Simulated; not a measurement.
# Rb6SiO: one candidate of a structure search, part 2 of 2

The task: take a trial cell of Rb6SiO to zero force and stress.

DFT PBE, scalar-relativistic, plane waves, PAW. The steps go on from the part before.

### 5 Final relaxation

The end of the coarse run is made exact in the group found at a tolerance of 0.06 Å and reduced to its primitive cell.

input.yaml reads:

```yaml
crystal:
  lattice:
    - [0.0, 6.3296767993, 6.3296767993]
    - [6.3296767993, 0.0, 6.3296767993]
    - [6.3296767993, 6.3296767993, 0.0]
  atoms:
    - { symbol: Rb, position: [0.7760700652, 0.7760700652, 0.2239299348] }
    - { symbol: Rb, position: [0.7760700652, 0.2239299348, 0.7760700652] }
    - { symbol: Rb, position: [0.2239299348, 0.2239299348, 0.7760700652] }
    - { symbol: Rb, position: [0.2239299348, 0.7760700652, 0.7760700652] }
    - { symbol: Rb, position: [0.7760700652, 0.2239299348, 0.2239299348] }
    - { symbol: Rb, position: [0.2239299348, 0.7760700652, 0.2239299348] }
    - { symbol: Si, position: [0.5, 0.5, 0.5], spin: 0.49 }
    - { symbol: O, position: [0.0, 0.0, 0.0] }
basis:
  ecutwfc: 420
kpoints:
  mp_grid: { grid: [6, 6, 6] }
hamiltonian:
  xc: pbe
scf:
  occupations: { method: gaussian, width: 0.1 }
output:
  forces: true
  stress: true
  eigenvalues: true
  populations: true
  write_density: true
  write_potential: true
  elf: true
  volumetric_format: npy
magnetization:
  spin_polarized: true
relax:
  adjacent_minimum: "off"
  f_tol: 0.01
  max_steps: 80
  cell: { stress_tol: 0.05 }
```

Command:

```console
$ dft run input.yaml --threads 1 --pin off --max-ram 2048MiB --backend cpu --events-out ev --progress --plain --runs-dir out
```

The program printed:

```text
Warning: RAYON_NUM_THREADS=1 ignored (pool sized by the plan → 1); use --threads N
Engine: dft, x86_64-unknown-linux-gnu
Pseudopotentials: kind: paw
Pseudopotential: Rb, paw, valence charge 9, recommended cutoff 420 eV (normal), Rb.paw
Pseudopotential: Si, paw, valence charge 4, recommended cutoff 420 eV (normal), Si.paw
Pseudopotential: O, paw, valence charge 6, recommended cutoff 420 eV (normal), O.paw
Functional definition: PBE
  parameter kappa = 0.804
  parameter beta = 0.06672455060314922
  exchange = pbe_x(kappa = kappa, mu = beta*pi^2/3)
  correlation = pbe_c(beta = beta)
Crystal: 8 atoms, lattice volume = 507.195 Å³
Basis set: ecut = 420 eV, 9841 PW (Γ), exchange–correlation on 120×120×120 points (8 copies of the dense FFT grid, shifted against one another)
Bands: 41, of which v1, the nominal top of the filled ones, is band 32 counted from 1 (31 counted from 0)
Symmetry: 48 space group operations
Space group: Fm-3m (ITA 225), of the structure as read, at distance tolerance 8.0e-5 Å
Magnetic group: BNS 225.116 (UNI 1618), of the structure as read, at distance tolerance 8.0e-5 Å
k-points: 16 of 216
Non-local potential: Rb, projectors of the file, l = 0: 3, l = 1: 2, l = 2: 2
Non-local potential: Si, projectors of the file, l = 0: 2, l = 1: 2, l = 2: 2
Non-local potential: O, projectors of the file, l = 0: 2, l = 1: 2, l = 2: 1
PAW form: soft (Blöchl's): semilocal exchange-correlation on the pseudo side does not see the compensation charge
PAW one-centre angular grid: Rb, 110 points (default); XC on 64 Gauss nodes
PAW one-centre angular grid: Si, 110 points (default); XC on 64 Gauss nodes
PAW one-centre angular grid: O, 110 points (default); XC on 64 Gauss nodes
Initial density: superposition of atomic densities (chi_scale 0.1, normalization cell, long waves kept (reshape's long-wave potential 0.07 eV rms))
Starting moments: Σ|m| = 0.49 μB on 1 of 8 sites
Initial wavefunctions: pseudopotential atomic-orbital guess
Functional: x = pbe(κ = 0.804, μ = 0.2195149727645171), c = pbe(β = 0.06672455060314922)
SCF iter   1: F=—  HF=-20817.607760 eV  |F-HF|=—  |Δ(HF+E_count)|=         —  Δρ=6.61e-2 (↑6.52e-2 ↓6.61e-2)  dr2=1.99e2  dr2_m=1.59e-2  M=0.087 μB ∫|m|=0.152 μB  β_m=0.30  ethr=3.10e-3  ⟨swp⟩=11.0  Hψ=6727  notcnv=0
preconditioner: auto → Kerker (q_TF=auto, 1.932 Å⁻¹)  [metal: Δε(μ)=0.008 eV  Ē_g=2.533 eV  σ=0.100 eV  W_gap=0.05  n_scr=58 (ndim 8)  ℏωp=5.7 eV  f_vac=0.053  D(μ)=12.65/eV (n_scr^D=64)]
spin=Collinear: Kerker preconditioning applied to the charge; magnetization (m = ρ↑ − ρ↓) channel mixes plain (no charge-response kernel on spin).
SCF iter   2: F=—  HF=-20811.436728 eV  |F-HF|=—  |Δ(HF+E_count)|=    6.17e0  Δρ=2.98e-2 (↑2.94e-2 ↓2.98e-2)  dr2=2.50e1  dr2_m=5.38e-3  M=0.005 μB ∫|m|=0.187 μB  β_m=0.30  ethr=3.10e-3  ⟨swp⟩=4.1  Hψ=4695  notcnv=0  defer=58
preconditioner: auto → Resta (q_TF=auto, 1.932 Å⁻¹)  ε∞=2.0  [insulator: Δε(μ)=0.186 eV  Ē_g=11.695 eV  σ=0.100 eV  W_gap=0.53  n_scr=58 (ndim 8)  ℏωp=11.7 eV  f_vac=0.049  D(μ)=0.25/eV (n_scr^D=0)  ε∞_Penn≈2.0]
spin=Collinear: Resta preconditioning applied to the charge; magnetization (m = ρ↑ − ρ↓) channel mixes plain (no charge-response kernel on spin).
SCF iter   3: F=—  HF=-20807.289509 eV  |F-HF|=—  |Δ(HF+E_count)|=    4.15e0  Δρ=1.35e-2 (↑1.35e-2 ↓1.32e-2)  dr2=6.06e0  dr2_m=8.54e-4  M=0.226 μB ∫|m|=0.351 μB  β_m=0.30  ethr=3.10e-3  ⟨swp⟩=3.7  Hψ=2976  notcnv=0  defer=86
SCF iter   4: F=—  HF=-20806.503220 eV  |F-HF|=—  |Δ(HF+E_count)|=   7.86e-1  Δρ=6.60e-3 (↑6.60e-3 ↓6.44e-3)  dr2=2.34e0  dr2_m=5.03e-4  M=0.171 μB ∫|m|=0.320 μB  β_m=0.30  ethr=3.10e-3  ⟨swp⟩=2.2  Hψ=2546  notcnv=0  defer=78
SCF iter   5: F=—  HF=-20806.162699 eV  |F-HF|=—  |Δ(HF+E_count)|=   3.41e-1  Δρ=3.01e-3 (↑3.01e-3 ↓2.79e-3)  dr2=7.02e-1  dr2_m=2.34e-4  M=0.200 μB ∫|m|=0.348 μB  β_m=1.00  ethr=3.10e-3  ⟨swp⟩=2.0  Hψ=1747  notcnv=0  defer=81
SCF iter   6: F=—  HF=-20806.004604 eV  |F-HF|=—  |Δ(HF+E_count)|=   1.58e-1  Δρ=2.22e-3 (↑2.22e-3 ↓2.06e-3)  dr2=1.52e-1  dr2_m=4.14e-5  M=0.201 μB ∫|m|=0.379 μB  β_m=1.00  ethr=1.10e-3  ⟨swp⟩=4.3  Hψ=2438  notcnv=0  defer=87
SCF iter   7: F=—  HF=-20805.994956 eV  |F-HF|=—  |Δ(HF+E_count)|=   9.65e-3  Δρ=1.34e-3 (↑1.08e-3 ↓1.34e-3)  dr2=5.02e-2  dr2_m=1.64e-4  M=0.239 μB ∫|m|=0.437 μB  β_m=1.00  ethr=2.37e-4  ⟨swp⟩=2.2  Hψ=2462  notcnv=0  defer=84
SCF iter   8: F=—  HF=-20805.999155 eV  |F-HF|=—  |Δ(HF+E_count)|=   4.20e-3  Δρ=1.53e-3 (↑1.47e-3 ↓1.53e-3)  dr2=5.32e-2  dr2_m=5.80e-5  M=0.243 μB ∫|m|=0.474 μB  β_m=1.00  ethr=7.84e-5  ⟨swp⟩=2.7  Hψ=2112  notcnv=0  defer=84
SCF iter   9: F=—  HF=-20805.991434 eV  |F-HF|=—  |Δ(HF+E_count)|=   7.72e-3  Δρ=2.75e-4 (↑1.78e-4 ↓2.75e-4)  dr2=8.82e-4  dr2_m=1.02e-4  M=0.272 μB ∫|m|=0.528 μB  β_m=1.00  ethr=7.84e-5  ⟨swp⟩=2.1  Hψ=2385  notcnv=0  defer=80
SCF iter  10: F=—  HF=-20805.992112 eV  |F-HF|=—  |Δ(HF+E_count)|=   6.78e-4  Δρ=1.59e-4 (↑1.59e-4 ↓1.36e-4)  dr2=1.25e-4  dr2_m=7.99e-5  M=0.294 μB ∫|m|=0.579 μB  β_m=1.00  ethr=1.38e-6  ⟨swp⟩=2.0  Hψ=2094  notcnv=0  defer=80
SCF iter  11: F=—  HF=-20805.992584 eV  |F-HF|=—  |Δ(HF+E_count)|=   4.72e-4  Δρ=1.49e-4 (↑1.19e-4 ↓1.49e-4)  dr2=4.90e-5  dr2_m=8.04e-5  M=0.316 μB ∫|m|=0.630 μB  β_m=1.00  ethr=1.95e-7  ⟨swp⟩=2.5  Hψ=2121  notcnv=0  defer=80
SCF iter  12: F=—  HF=-20805.992591 eV  |F-HF|=—  |Δ(HF+E_count)|=   7.75e-6  Δρ=1.31e-4 (↑1.19e-4 ↓1.31e-4)  dr2=1.53e-5  dr2_m=7.14e-5  M=0.336 μB ∫|m|=0.679 μB  β_m=1.00  ethr=7.66e-8  ⟨swp⟩=2.8  Hψ=1579  notcnv=0  defer=80
SCF iter  13: F=—  HF=-20805.992989 eV  |F-HF|=—  |Δ(HF+E_count)|=   3.98e-4  Δρ=1.16e-4 (↑1.16e-4 ↓1.16e-4)  dr2=1.02e-5  dr2_m=6.17e-5  M=0.354 μB ∫|m|=0.724 μB  β_m=1.00  ethr=2.39e-8  ⟨swp⟩=3.0  Hψ=2215  notcnv=0  defer=80
SCF iter  14: F=—  HF=-20805.993332 eV  |F-HF|=—  |Δ(HF+E_count)|=   3.42e-4  Δρ=1.15e-4 (↑1.00e-4 ↓1.15e-4)  dr2=1.45e-5  dr2_m=5.35e-5  M=0.371 μB ∫|m|=0.766 μB  β_m=1.00  ethr=1.59e-8  ⟨swp⟩=3.0  Hψ=2168  notcnv=0  defer=80
SCF iter  15: F=—  HF=-20805.993623 eV  |F-HF|=—  |Δ(HF+E_count)|=   2.91e-4  Δρ=9.93e-5 (↑9.93e-5 ↓9.21e-5)  dr2=5.53e-6  dr2_m=4.22e-5  M=0.385 μB ∫|m|=0.803 μB  β_m=0.30  ethr=1.59e-8  ⟨swp⟩=3.1  Hψ=2179  notcnv=0  defer=80
Mixer restart at iter 15: flushing history
spin-set hold released at iteration 15 (site moments' squared step at or under half its running peak, from the soft ceiling on): the magnetisation degrees of freedom join the quasi-Newton model from the next iteration; the mixer history was flushed
SCF iter  16: F=—  HF=-20805.993689 eV  |F-HF|=—  |Δ(HF+E_count)|=   6.62e-5  Δρ=9.99e-5 (↑8.71e-5 ↓9.99e-5)  dr2=7.30e-6  dr2_m=4.05e-5  M=0.390 μB ∫|m|=0.814 μB  β_m=0.65  ethr=8.65e-9  ⟨swp⟩=2.3  Hψ=1499  notcnv=0  defer=80
SCF iter  17: F=—  HF=-20805.993847 eV  |F-HF|=—  |Δ(HF+E_count)|=   1.58e-4  Δρ=9.22e-5 (↑9.22e-5 ↓7.45e-5)  dr2=1.56e-5  dr2_m=3.17e-5  M=0.398 μB ∫|m|=0.837 μB  β_m=0.57  ethr=8.65e-9  ⟨swp⟩=3.1  Hψ=2153  notcnv=0  defer=80
SCF iter  18: F=—  HF=-20805.994076 eV  |F-HF|=—  |Δ(HF+E_count)|=   2.29e-4  Δρ=8.70e-5 (↑6.79e-5 ↓8.70e-5)  dr2=4.85e-5  dr2_m=2.54e-5  M=0.412 μB ∫|m|=0.875 μB  β_m=0.51  ethr=8.65e-9  ⟨swp⟩=3.2  Hψ=2290  notcnv=0  defer=80
SCF iter  19: F=—  HF=-20805.994266 eV  |F-HF|=—  |Δ(HF+E_count)|=   1.90e-4  Δρ=1.00e-4 (↑6.91e-5 ↓1.00e-4)  dr2=1.11e-4  dr2_m=1.88e-5  M=0.425 μB ∫|m|=0.909 μB  β_m=0.07  ethr=8.65e-9  ⟨swp⟩=3.1  Hψ=2308  notcnv=0  defer=80
SCF iter  20: F=—  HF=-20805.994334 eV  |F-HF|=—  |Δ(HF+E_count)|=   6.73e-5  Δρ=5.56e-5 (↑5.48e-5 ↓5.56e-5)  dr2=7.51e-6  dr2_m=1.37e-5  M=0.430 μB ∫|m|=0.925 μB  β_m=0.32  ethr=8.65e-9  ⟨swp⟩=3.0  Hψ=2271  notcnv=0  defer=80
SCF iter  21: F=—  HF=-20805.994600 eV  |F-HF|=—  |Δ(HF+E_count)|=   2.67e-4  Δρ=2.08e-5 (↑1.90e-5 ↓2.08e-5)  dr2=5.25e-6  dr2_m=1.61e-6  M=0.462 μB ∫|m|=1.016 μB  β_m=0.78  ethr=8.65e-9  ⟨swp⟩=4.0  Hψ=2634  notcnv=0  defer=80
SCF iter  22: F=—  HF=-20805.994622 eV  |F-HF|=—  |Δ(HF+E_count)|=   2.17e-5  Δρ=5.03e-6 (↑5.03e-6 ↓3.75e-6)  dr2=8.68e-7  dr2_m=5.26e-8  M=0.469 μB ∫|m|=1.041 μB  β_m=0.79  ethr=8.20e-9  ⟨swp⟩=3.2  Hψ=2196  notcnv=0  defer=80
SCF iter  23: F=—  HF=-20805.994623 eV  |F-HF|=—  |Δ(HF+E_count)|=   5.54e-7  Δρ=1.95e-6 (↑1.95e-6 ↓1.57e-6)  dr2=1.42e-8  dr2_m=1.31e-8  M=0.470 μB ∫|m|=1.045 μB  β_m=0.83  ethr=1.56e-10  ⟨swp⟩=19.3  Hψ=12058  notcnv=0
SCF iter  24: F=—  HF=-20805.994623 eV  |F-HF|=—  |Δ(HF+E_count)|=   1.59e-7  Δρ=7.11e-7 (↑4.77e-7 ↓7.11e-7)  dr2=1.94e-9  dr2_m=1.52e-9  M=0.471 μB ∫|m|=1.046 μB  β_m=0.92  ethr=2.22e-11  ⟨swp⟩=10.5  Hψ=8582  notcnv=0
SCF iter  25: F=-20805.994623 eV  HF=-20805.994623 eV  |F-HF|=2.00e-10  |Δ(HF+E_count)|=   1.41e-8  Δρ=1.04e-7 (↑1.04e-7 ↓8.68e-8)  dr2=8.09e-11  dr2_m=3.68e-11  M=0.471 μB ∫|m|=1.047 μB  ethr=3.03e-12  ⟨swp⟩=8.9  Hψ=7126  notcnv=0
SCF 1 converged in 25 iterations: F = -20805.994623 eV  dr2 = 8.09e-11
relax step   1: F+E_penalty+E_count = -20805.99462277 eV  Δ(F+E_penalty+E_count) = +0.000e0 eV  max|allowed force component| = 2.930e-2 eV/Å  Δτ_max = 0.0000 Å  P = +0.060 GPa  Ω = 507.195 Å³  (25 SCF iters, dr2 threshold 1.00e-7 eV, accepted)
[... 17 lines left out ...]
relax step   2: F+E_penalty+E_count = -20805.99551666 eV  Δ(F+E_penalty+E_count) = -8.939e-4 eV  max|allowed force component| = 3.251e-4 eV/Å  Δτ_max = 0.0079 Å  P = +0.023 GPa  Ω = 509.158 Å³  energy of the carried Pulay correction = -2.985e-4 eV  (9 SCF iters, dr2 threshold 5.37e-8 eV, accepted)
[... 13 lines left out ...]
relax step   3: F+E_penalty+E_count = -20805.99577939 eV  Δ(F+E_penalty+E_count) = -2.627e-4 eV  max|allowed force component| = 3.434e-4 eV/Å  Δτ_max = 0.0000 Å  P = +0.024 GPa  Ω = 509.158 Å³  stress off target by 2.44e-2 GPa  SCF on the basis re-selected at this cell (its energy is not comparable with the rows above)  (7 SCF iters)
[... 1 line left out ...]
SCF converged after 7 iterations
Magnetization: 0.4639 μB (32.2320 up, 31.7680 down)
Absolute magnetization: 1.0288 μB (∫|ρ↑−ρ↓|, with the PAW one-centre terms)
Spin contamination: 0.1132 ħ² per cell (⟨S²⟩ above its minimum at these occupations)
Per-site moments (μB) at R_I (Å): [(0.002452786268137115, 1.1741272483152758), (0.0024527862681371694, 1.1741272483152765), (0.0024527862681371594, 1.1741272483152756), (0.002452786268137133, 1.1741272483152765), (0.0024527862681371472, 1.1741272483152758), (0.002452786268137086, 1.1741272483152758), (0.41683871942828626, 1.4402292244406738), (0.030092176276000384, 1.1741272483152756)]
Free energy (F): -20805.995779 eV
Harris-Foulkes:  -20805.995779 eV  (|F-HF|=3.64e-12)
Internal energy: -20805.965089 eV  (E = F + TS)
E sigma→0 (E₀):  -20805.980434 eV
Entropy (-TS):   -0.030691 eV (-3.836 meV/atom)
Fermi energy:    2.261407 eV
--- Per-component energies (eV) ---
  E_band       = -686.776958
  E_kinetic    = 1362.220990
  E_local      = -5456.470916  (includes V_loc(G=0)·N_el)
  E_nonlocal   = 1114.166532
  E_hartree    = 1754.189209
  E_xc         = -908.607818
  E_vxc        = -957.068279  (∫ρ·V_xc dr)
  E_paw        = -16377.159019  (= ΣΔE_a)
  E_vpaw       = -258.005877  (= ΣTr[D̂ρ^β])
  E_aug_tail   = 0.002361  (compensation charges beyond the density's cutoff)
  E_ewald      = -2294.306427
  E_smearing   = -0.030691  (= −TS)
  E_closure    = 0.000000  (closes the sum)
  Σ components = -20805.995779   (vs F -20805.995779, Δ=0.00e0)
--- Forces (eV/Å), atoms counted from 1 ---
  atom   1  Rb    -0.00000000     0.00000000     0.00034337
  atom   2  Rb    -0.00000000     0.00034337    -0.00000000
  atom   3  Rb     0.00000000     0.00000000    -0.00034337
  atom   4  Rb     0.00034337    -0.00000000    -0.00000000
  atom   5  Rb    -0.00034337     0.00000000     0.00000000
  atom   6  Rb     0.00000000    -0.00034337     0.00000000
  atom   7  Si     0.00000000    -0.00000000     0.00000000
  atom   8  O     -0.00000000     0.00000000     0.00000000
  max |Σ_I F_I| component: 3.45e-18 eV/Å
--- Stress (GPa, compression-positive) ---
        0.024366      -0.000000      -0.000000
       -0.000000       0.024366      -0.000000
       -0.000000      -0.000000       0.024366
  P = ⅓ Tr σ = 0.0244 GPa (0.244 kbar)
--- Band table (eV; the first three rows and the last of 32) ---
[... 4 lines left out ...]
--- Relaxed structure (2 steps of the walk, 2 accepted, 1 SCFs on fresh bases) ---
  F+E_penalty+E_count = -20805.99577939 eV   max|allowed force component| = 3.434e-4 eV/Å   (the final SCF, on the basis selected at the relaxed cell)
  cell:  # Å, volume = 509.1580 Å³
    - [-8.916901057567283e-35, 6.3378338733477575, 6.3378338733477575]
    - [6.3378338733477575, -6.687675793175462e-35, 6.3378338733477575]
    - [6.3378338733477575, 6.3378338733477575, -1.5923037602798722e-35]
  atoms:
    - { symbol: Rb, position: [0.7754462215557089, 0.7754462215557089, 0.22455377844429103] }
    - { symbol: Rb, position: [0.7754462215557089, 0.22455377844429103, 0.7754462215557087] }
    - { symbol: Rb, position: [0.22455377844429103, 0.22455377844429103, 0.7754462215557089] }
    - { symbol: Rb, position: [0.22455377844429103, 0.7754462215557089, 0.7754462215557087] }
    - { symbol: Rb, position: [0.7754462215557089, 0.22455377844429103, 0.22455377844429109] }
    - { symbol: Rb, position: [0.22455377844429103, 0.7754462215557089, 0.22455377844429109] }
    - { symbol: Si, position: [0.49999999999999994, 0.49999999999999994, 0.49999999999999994] }
    - { symbol: O, position: [3.42577419626039e-20, 1.5648180798146291e-34, 1.023150282955719e-34] }
--- Löwdin populations: 8 sites ---
  site symbol       q [e]    m [muB]
     0     Rb      8.4850    -0.0404
     1     Rb      8.4850    -0.0404
     2     Rb      8.4850    -0.0404
     3     Rb      8.4850    -0.0404
     4     Rb      8.4850    -0.0404
     5     Rb      8.4850    -0.0404
     6     Si      5.1837     0.7103
     7      O      7.3337     0.0281
  spilling = 0.008944 (of n_electrons = 64.000000)
```

It took 2.5 min on 1 thread of Intel Xeon Platinum 8488C (Sapphire Rapids), shared host; peak memory 1.1 GiB.

Step by step:

| step | energy from step 1 (eV/cell) | largest force component (eV/Å) | pressure (GPa) | volume (Å³) |
| --- | --- | --- | --- | --- |
| 1 | 0.0000 | 0.0293 | 0.06 | 507.19 |
| 2 | -0.0009 | 0.0003 | 0.02 | 509.16 |
| 3 | -0.0012 | 0.0003 | 0.02 | 509.16 |

Step 1 is the start. Step 3 repeats the geometry before it on a plane-wave basis chosen anew for that cell, so its energy need not be comparable with the rows above.

Lengths and angles in the start's conventional setting:

|  | before | after | change |
| --- | --- | --- | --- |
| a (Å) | 12.659 | 12.676 | +0.1 % |
| b (Å) | 12.659 | 12.676 | +0.1 % |
| c (Å) | 12.659 | 12.676 | +0.1 % |
| volume (Å³/atom) | 63.40 | 63.64 | +0.4 % |
| shortest distance (Å) | 2.835 | 2.846 | +0.4 % |
| space group (0.01 Å) | Fm-3m | Fm-3m | same |

Forces and stress were held to the start's 48 operations: a distortion of lower symmetry was not tested.

Site by site:

| atom | moment in the atom's sphere (μB) | Löwdin electrons |
| --- | --- | --- |
| Rb1 | 0.00 | 8.49 |
| Rb2 | 0.00 | 8.49 |
| Rb3 | 0.00 | 8.49 |
| Rb4 | 0.00 | 8.49 |
| Rb5 | 0.00 | 8.49 |
| Rb6 | 0.00 | 8.49 |
| Si7 | 0.42 | 5.18 |
| O8 | 0.03 | 7.33 |

The Löwdin counts miss 0.57 of the 64 electrons, which the atomic orbitals do not span, so they are no charges.

Axes a, b and c in the maps are those of this run's conventional cell (a, b, c = 12.676, 12.676, 12.676 Å).

Density in a lattice plane of the grid's cell (edges 12.68 and 12.68 Å, at 0.000 of the third edge), which holds Rb and Si and O.

Values in e/Å³, 12 rows by 12 columns:
```
0.28 0.07 0.18 0.41 0.04 0.12 0.27 0.12 0.04 0.41 0.18 0.07
1.49 0.18 0.01 0.01 0.01 0.04 0.14 0.04 0.01 0.01 0.01 0.18
1.88 0.41 0.01 0.01 0.01 0.41 1.88 0.41 0.01 0.01 0.01 0.41
0.14 0.04 0.01 0.01 0.01 0.18 1.49 0.18 0.01 0.01 0.01 0.04
0.27 0.12 0.04 0.41 0.18 0.07 0.28 0.07 0.18 0.41 0.04 0.12
0.03 0.27 0.14 1.88 1.49 0.28 7.56 0.28 1.49 1.88 0.14 0.27
0.27 0.12 0.04 0.41 0.18 0.07 0.28 0.07 0.18 0.41 0.04 0.12
0.14 0.04 0.01 0.01 0.01 0.18 1.49 0.18 0.01 0.01 0.01 0.04
1.88 0.41 0.01 0.01 0.01 0.41 1.88 0.41 0.01 0.01 0.01 0.41
1.49 0.18 0.01 0.01 0.01 0.04 0.14 0.04 0.01 0.01 0.01 0.18
0.28 0.07 0.18 0.41 0.04 0.12 0.27 0.12 0.04 0.41 0.18 0.07
7.56 0.28 1.49 1.88 0.14 0.27 0.03 0.27 0.14 1.88 1.49 0.28
```
Columns run along the first of these edges and rows up along the second, over one cell in 12 and 12 even steps from the bottom left corner. Atoms in the plane (fractional): Rb at (0.00, 0.78), Rb at (0.50, 0.28), Rb at (0.00, 0.22), Rb at (0.50, 0.72), Rb at (0.28, 0.50), Rb at (0.78, 1.00), Rb at (0.22, 0.00), Rb at (0.72, 0.50), Si at (0.00, 0.50), Si at (0.50, 0.00), O at (0.00, 0.00), O at (0.50, 0.50).

ELF in the same plane.

Values, 12 rows by 12 columns:
```
0.45 0.19 0.51 0.76 0.06 0.75 0.83 0.75 0.06 0.76 0.51 0.19
0.85 0.51 0.01 0.03 0.16 0.06 0.18 0.06 0.16 0.03 0.01 0.51
0.36 0.76 0.03 0.24 0.03 0.76 0.36 0.76 0.03 0.24 0.03 0.76
0.18 0.06 0.16 0.03 0.01 0.51 0.85 0.51 0.01 0.03 0.16 0.06
0.83 0.75 0.06 0.76 0.51 0.19 0.45 0.19 0.51 0.76 0.06 0.75
0.67 0.83 0.18 0.36 0.85 0.45 0.24 0.45 0.85 0.36 0.18 0.83
0.83 0.75 0.06 0.76 0.51 0.19 0.45 0.19 0.51 0.76 0.06 0.75
0.18 0.06 0.16 0.03 0.01 0.51 0.85 0.51 0.01 0.03 0.16 0.06
0.36 0.76 0.03 0.24 0.03 0.76 0.36 0.76 0.03 0.24 0.03 0.76
0.85 0.51 0.01 0.03 0.16 0.06 0.18 0.06 0.16 0.03 0.01 0.51
0.45 0.19 0.51 0.76 0.06 0.75 0.83 0.75 0.06 0.76 0.51 0.19
0.24 0.45 0.85 0.36 0.18 0.83 0.67 0.83 0.18 0.36 0.85 0.45
```
Columns run along the first of these edges and rows up along the second, over one cell in 12 and 12 even steps from the bottom left corner. Atoms in the plane (fractional): Rb at (0.00, 0.78), Rb at (0.50, 0.28), Rb at (0.00, 0.22), Rb at (0.50, 0.72), Rb at (0.28, 0.50), Rb at (0.78, 1.00), Rb at (0.22, 0.00), Rb at (0.72, 0.50), Si at (0.00, 0.50), Si at (0.50, 0.00), O at (0.00, 0.00), O at (0.50, 0.50).

Both are smooth fields of the valence electrons: close to the nuclei they are not physical.

Spin density (up less down) in a lattice plane of the grid's cell (edges 12.68 and 12.68 Å, at 0.000 of the third edge), which holds Rb and Si and O.

Ten even steps from ' ' (0.00 e/Å³) to '@' (0.04 e/Å³):
```
::..            ..::**@@##@@**::..            ..
                  ..--++**++--..                
                    ..........                  
                                                
..                      ..                      
                                                
......                                      ....
**++--..                                  ..--++
##@@**::..            ..::..            ..::**@@
::**%%--..  ..  ..    --@@--    ..  ..  ..--%%**
##@@**::..            ..::..            ..::**@@
**++--..                                  ..--++
......                                      ....
                                                
..                      ..                      
                                                
                    ..........                  
                  ..--++**++--..                
::..            ..::**@@##@@**::..            ..
@@--    ..  ..  ..--%%**::**%%--..  ..  ..    --
```
Columns run along the first of these edges and rows up along the second, over one cell in 24 and 20 even steps from the bottom left corner. Atoms in the plane (fractional): Rb at (0.00, 0.78), Rb at (0.50, 0.28), Rb at (0.00, 0.22), Rb at (0.50, 0.72), Rb at (0.28, 0.50), Rb at (0.78, 1.00), Rb at (0.22, 0.00), Rb at (0.72, 0.50), Si at (0.00, 0.50), Si at (0.50, 0.00), O at (0.00, 0.00), O at (0.50, 0.50).

Outside the cores ELF peaks at 0.85 in the shell around Si, 1.0 Å from Si; 0.83 in the shell around O, 0.6 Å from O.

### 6 What came out

This closing draws on all 2 parts. Changes of volume or cell count from the first structure of part 1.

```
                                                              quantity                                                                         value
                                symmetry at the end (tolerance 0.05 Å)                                                   space group Fm-3m (No. 225)
                                                     conventional cell  a = 12.676 Å, b = 12.676 Å, c = 12.676 Å, α = 90.00°, β = 90.00°, γ = 90.00°
                                                                volume                                                                 63.64 Å³/atom
energy over the elements (uncorrected; H, N, O, F and Cl as molecules)                                                                 -0.14 eV/atom
                                                       gap on the mesh                                                                  none (metal)
                                                          total moment                                                                  0.46 μB/cell
```

What this shows: The space group Fm-3m (No. 225) is kept, and the volume per atom grows by 74.1 % from the first guess. A negative formation energy is needed for stability but isn't enough; other structures and compounds were not set against it here. No finished test with a distortion of lower symmetry is shown, so the end may be a saddle point. Other magnetic orders were not searched.
